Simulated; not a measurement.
**MgB2: stress in a strained cell**

MgB2 is deformed so: zz strain of -2 %. What stress and forces result, by LAPW, PAW and all-electron datasets made for the crystal?

Program: an electronic-structure code. Level of theory: DFT LDA, scalar-relativistic. These are calculated values, not measurements.

## 1. The structure to begin with

The structure is hexagonal, space group P6/mmm (No. 191). The conventional cell has a = 3.085 Å, b = 3.085 Å, c = 3.523 Å, α = 90.00°, β = 90.00°, γ = 120.00°. Mg (site symmetry 6/mmm) has 12 B at 2.51 Å as nearest neighbours. Around B (site symmetry -6m2) lie 3 B at 1.78 Å and 6 Mg at 2.51 Å.

Coordinates:

```cif
data_structure
_symmetry_space_group_name_H-M 'P 1'
_symmetry_Int_Tables_number 1
_cell_length_a 3.0850
_cell_length_b 3.0850
_cell_length_c 3.5230
_cell_angle_alpha 90.000
_cell_angle_beta 90.000
_cell_angle_gamma 120.000
_cell_volume 29.04
loop_
_atom_site_label
_atom_site_type_symbol
_atom_site_fract_x
_atom_site_fract_y
_atom_site_fract_z
_atom_site_occupancy
Mg1 Mg 0.00000 0.00000 0.00000 1
B1 B 0.33333 0.66667 0.50000 1
B2 B 0.66667 0.33333 0.50000 1
```

Atoms are numbered in the order of the input: Mg1, B2, B3.

## 2. After the deformation

Space group P6/mmm before, P6/mmm after.

## 3. All-electron LAPW

input.yaml

```yaml
crystal:
  lattice:
    - [3.0850007055, 0.0, 0.0]
    - [-1.5425003528, 2.6716889817, 0.0]
    - [0.0, 0.0, 3.45254]
  atoms:
    - { symbol: Mg, position: [0.0, 0.0, 0.0] }
    - { symbol: B, position: [0.3333333333, 0.6666666667, 0.5] }
    - { symbol: B, position: [0.6666666667, 0.3333333333, 0.5] }
kpoints:
  mp_grid: { grid: [12, 12, 9] }
  band_path:
    path:
      - [0.0, 0.0, 0.0]
      - [0.5, 0.0, 0.0]
      - [0.3333333333, 0.3333333333, 0.0]
      - [0.0, 0.0, 0.0]
      - [0.0, 0.0, 0.5]
      - [0.5, 0.0, 0.5]
      - [0.3333333333, 0.3333333333, 0.5]
      - [0.0, 0.0, 0.5]
      - [0.5, 0.0, 0.5]
    npoints: 5
scf:
  occupations: { method: fermi_dirac, width: 0.05 }
hamiltonian:
  xc: lda
  pseudopotentials: { kind: all_electron, lapw: { basis_error: 0.0005 } }
output:
  forces: true
  stress: true
  eigenvalues: true
```

Launch:

```bash
$ dft run input.yaml --threads 1 --pin off --max-ram 6144MiB --backend cpu --events-out ev --progress --plain --runs-dir out
```

Log, shortened:

```text
LAPW: plane waves up to 9.310 Å⁻¹, error target 5.0e-4 eV per atom; small_component_spin mean_spin; B in spheres of 0.891 Å, 5 of its electrons in bands, Dirac shells []; Mg in spheres of 1.085 Å, 10 of its electrons in bands, Dirac shells []
[...]
Pseudopotentials: kind: all_electron
Pseudopotential: Mg, LAPW, valence charge 10, Koelling and Harmon's equation, gaussian nucleus
Pseudopotential: B, LAPW, valence charge 5, Koelling and Harmon's equation, gaussian nucleus
Functional definition: SPW92
[...]
Crystal: 3 atoms, lattice volume = 28.456 Å³
Basis set: ecut = 330.23761185022107 eV, 389 PW (Γ), exchange–correlation at level 2
Bands: 14, of which v1, the nominal top of the filled ones, is band 10 counted from 1 (9 counted from 0)
Symmetry: 24 space group operations
Space group: P6/mmm (ITA 191), of the structure as read, at distance tolerance 3.1e-5 Å
k-points: 95 of 1296
[...]
SCF iter   1: F=—  HF=-6771.595808 eV  |F-HF|=—  |Δ(HF+E_count)|=         —  Δρ=8.74e-2  dr2=4.06e0  ethr=2.03e-2  ⟨swp⟩=2.0  Hψ=9641  notcnv=0
[...]
SCF iter   6: F=-6769.848254 eV  HF=-6769.848254 eV  |F-HF|=8.63e-10  |Δ(HF+E_count)|=   4.57e-8  Δρ=5.65e-6  dr2=4.46e-9  ethr=9.08e-9  ⟨swp⟩=2.0  Hψ=3239  notcnv=0
[...]
NSCF: frozen V_eff on 41 k-points
SCF converged after 6 iterations
Free energy (F): -6769.848254 eV
[...]
E sigma→0 (E₀):  -6769.846269 eV
Entropy (-TS):   -0.003971 eV (-1.324 meV/atom)
Fermi energy:    9.112837 eV
[...]
--- Forces (eV/Å), atoms counted from 1 ---
  atom   1  Mg    -0.00000000    -0.00000000     0.00000000
  atom   2  B      0.00000000    -0.00000000    -0.00000000
  atom   3  B      0.00000000     0.00000000     0.00000000
[...]
--- Stress (GPa, compression-positive) ---
       -7.760909       0.000000       0.000000
        0.000000      -7.760909       0.000000
        0.000000       0.000000      -1.311679
  P = ⅓ Tr σ = -5.6112 GPa (-56.112 kbar)
--- Band table (eV; the first three rows and the last of 95) ---
  k-point 0: bands = ["-160.8477", "-160.8333", "-65.2051", "-32.6188", "-32.6188", "-32.6155", "-3.2281", "6.4201", "9.4246", "9.4246", "11.2104", "15.3052", "15.3052", "17.2630"]
[...]
```

Wall time 9.4 s (1 thread of Intel Xeon 6975P-C (Granite Rapids), shared host); peak memory 0.39 GiB.

In short: pressure -5.61 GPa; no gap.

## 4. Frozen-core PAW

input.yaml

```yaml
crystal:
  lattice:
    - [3.0850007055, 0.0, 0.0]
    - [-1.5425003528, 2.6716889817, 0.0]
    - [0.0, 0.0, 3.45254]
  atoms:
    - { symbol: Mg, position: [0.0, 0.0, 0.0] }
    - { symbol: B, position: [0.3333333333, 0.6666666667, 0.5] }
    - { symbol: B, position: [0.6666666667, 0.3333333333, 0.5] }
kpoints:
  mp_grid: { grid: [12, 12, 9] }
scf:
  occupations: { method: fermi_dirac, width: 0.05 }
hamiltonian:
  xc: lda
  pseudopotentials: { kind: paw }
output:
  forces: true
  stress: true
  eigenvalues: true
  efg: { contact_densities: true }
```

Launch:

```bash
$ dft run input.yaml --threads 1 --pin off --max-ram 6144MiB --backend cpu --events-out ev --progress --plain --runs-dir out
```

Log, shortened:

```text
[...]
Pseudopotentials: kind: paw
Pseudopotential: Mg, paw, valence charge 10, recommended cutoff 420 eV (normal)
Pseudopotential: B, paw, valence charge 3, recommended cutoff 420 eV (normal)
[... 1 set-up line as earlier in the session ...]
[...]
Crystal: 3 atoms, lattice volume = 28.456 Å³
Basis set: ecut = 420 eV, 563 PW (Γ)
Bands: 12, of which v1, the nominal top of the filled ones, is band 8 counted from 1 (7 counted from 0)
[... 2 set-up lines as earlier in the session ...]
k-points: 95 of 1296
[...]
SCF iter   1: F=—  HF=-2201.590250 eV  |F-HF|=—  |Δ(HF+E_count)|=         —  Δρ=6.57e-3  dr2=4.90e-3  ethr=1.77e-3  ⟨swp⟩=5.3  Hψ=6180  notcnv=0
[...]
SCF iter   6: F=-2201.585856 eV  HF=-2201.585856 eV  |F-HF|=1.93e-8  |Δ(HF+E_count)|=   1.92e-7  Δρ=1.71e-5  dr2=6.80e-8  ethr=6.25e-10  ⟨swp⟩=3.6  Hψ=4268  notcnv=0
[...]
--- Stress (GPa, compression-positive) ---
       -7.733086       0.000000       0.000000
        0.000000      -7.733086       0.000000
        0.000000       0.000000      -1.352112
  P = ⅓ Tr σ = -5.6061 GPa (-56.061 kbar)
--- PAW observables at the nuclei: V_zz in 10²¹ V/m², potentials from the cell's mean, atoms counted from 1 ---
  atom   1  Mg V_zz =    -0.236333   η = 0.0000   by run symmetry: allowed
            electrostatic potential = -1102.751234 V   contact ρ = 7714.452446 e/Å³
  atom   2  B  V_zz =    +1.709553   η = 0.0000   by run symmetry: allowed
            electrostatic potential = -326.150160 V   contact ρ = 475.828242 e/Å³
  atom   3  B  V_zz =    +1.709553   η = 0.0000   by run symmetry: allowed
            electrostatic potential = -326.150160 V   contact ρ = 475.828242 e/Å³
--- Band table (eV; the first three rows and the last of 95) ---
  k-point 0: bands = ["-65.1668", "-32.5884", "-32.5884", "-32.5830", "-3.1857", "6.4649", "9.4708", "9.4708", "11.2533", "15.3495", "15.3495", "17.3045"]
[...]
```

Run time: 1.5 s. Hardware: 1 thread of Intel Xeon 6975P-C (Granite Rapids), shared host; peak memory 0.38 GiB.

Result: pressure -5.61 GPa; no gap; Vzz Mg1 -0.24 (η = 0.00), B2 1.71 (η = 0.00) (10²¹ V/m²).

## 5. Datasets made for this crystal

input.yaml, as its differences from that of step 4:

```diff
@@ -15,3 +15,3 @@
   xc: lda
-  pseudopotentials: { kind: paw }
+  pseudopotentials: { kind: all_electron, datasets: crystal }
 output:
```

Launch:

```bash
$ dft run input.yaml --threads 1 --pin off --max-ram 6144MiB --backend cpu --events-out ev --progress --plain --runs-dir out
```

Log, shortened:

```text
[...]
[... 1 set-up line as earlier in the session ...]
Pseudopotential: Mg, paw, valence charge 10, recommended cutoff 320 eV (normal), Koelling and Harmon's equation, gaussian nucleus
Pseudopotential: B, paw, valence charge 3, recommended cutoff 320 eV (normal), Koelling and Harmon's equation, gaussian nucleus
[... 1 set-up line as earlier in the session ...]
[...]
Crystal: 3 atoms, lattice volume = 28.456 Å³
Basis set: ecut = 320 eV, 365 PW (Γ)
Bands: 8, of which v1, the nominal top of the filled ones, is band 4 counted from 1 (3 counted from 0)
[... 2 set-up lines as earlier in the session ...]
k-points: 95 of 1296
[...]
SCF iter   1: F=—  HF=-6771.081257 eV  |F-HF|=—  |Δ(HF+E_count)|=         —  Δρ=9.17e-2  dr2=4.00e0  ethr=4.89e-2  ⟨swp⟩=2.1  Hψ=4317  notcnv=0
[...]
  atom   3  B     -0.00000000     0.00000000    -0.00000000
[...]
--- Stress (GPa, compression-positive) ---
       -7.759444       0.000000       0.000000
       -0.000000      -7.759444       0.000000
        0.000000       0.000000      -1.311327
  P = ⅓ Tr σ = -5.6101 GPa (-56.101 kbar)
  It holds what live shells' own plane waves past their cutoff add
--- PAW observables at the nuclei: V_zz in 10²¹ V/m², potentials from the cell's mean, atoms counted from 1 ---
  atom   1  Mg V_zz =    -0.235388   η = 0.0000   by run symmetry: allowed
            electrostatic potential = -1100.793343 V   contact ρ = 7718.719515 e/Å³
  atom   2  B  V_zz =    +1.728150   η = 0.0000   by run symmetry: allowed
            electrostatic potential = -324.173387 V   contact ρ = 475.858851 e/Å³
  atom   3  B  V_zz =    +1.728150   η = 0.0000   by run symmetry: allowed
            electrostatic potential = -324.173387 V   contact ρ = 475.858851 e/Å³
--- Band table (eV; the first three rows and the last of 95) ---
  k-point 0: bands = ["-3.2281", "6.4201", "9.4245", "9.4245", "11.2104", "15.3051"]
[...]
```

Run time: 4.5 s. Hardware: 1 thread of Intel Xeon 6975P-C (Granite Rapids), shared host; peak memory 0.46 GiB.

This run gives: pressure -5.61 GPa; no gap; Vzz Mg1 -0.24 (η = 0.00), B2 1.73 (η = 0.00) (10²¹ V/m²).

## 6. Side by side

Stress (GPa, compression positive):

```csv
method,xx,yy,zz,yz,xz,xy
LAPW,-7.76,-7.76,-1.31,0.00,0.00,0.00
PAW,-7.73,-7.73,-1.35,0.00,0.00,0.00
crystal datasets,-7.76,-7.76,-1.31,0.00,0.00,0.00
```

| method | pressure (GPa) | Vzz Mg1 (10²¹ V/m²) | Vzz B2 (10²¹ V/m²) | SCF cycles, all passes |
| --- | --- | --- | --- | --- |
| LAPW | -5.61 | – | – | 6 |
| PAW | -5.61 | -0.24 | 1.71 | 6 |
| crystal datasets | -5.61 | -0.24 | 1.73 | 7 |

## 7. Summary of results

```
                                 quantity                                              value
                                 pressure  LAPW -5.61, PAW -5.61, crystal datasets -5.61 GPa
largest shear or deviatoric stress (LAPW)                                           4.30 GPa
```

In words: The largest part of the stress beyond the pressure is 4.30 GPa in size, in the zz component; the atoms are carried along and not relaxed. No run of the undeformed cell stands beside it, so the pressure holds what the given cell had before the change. PAW: stress within 0.04 GPa of LAPW. Crystal datasets: stress within 0.01 GPa of LAPW.
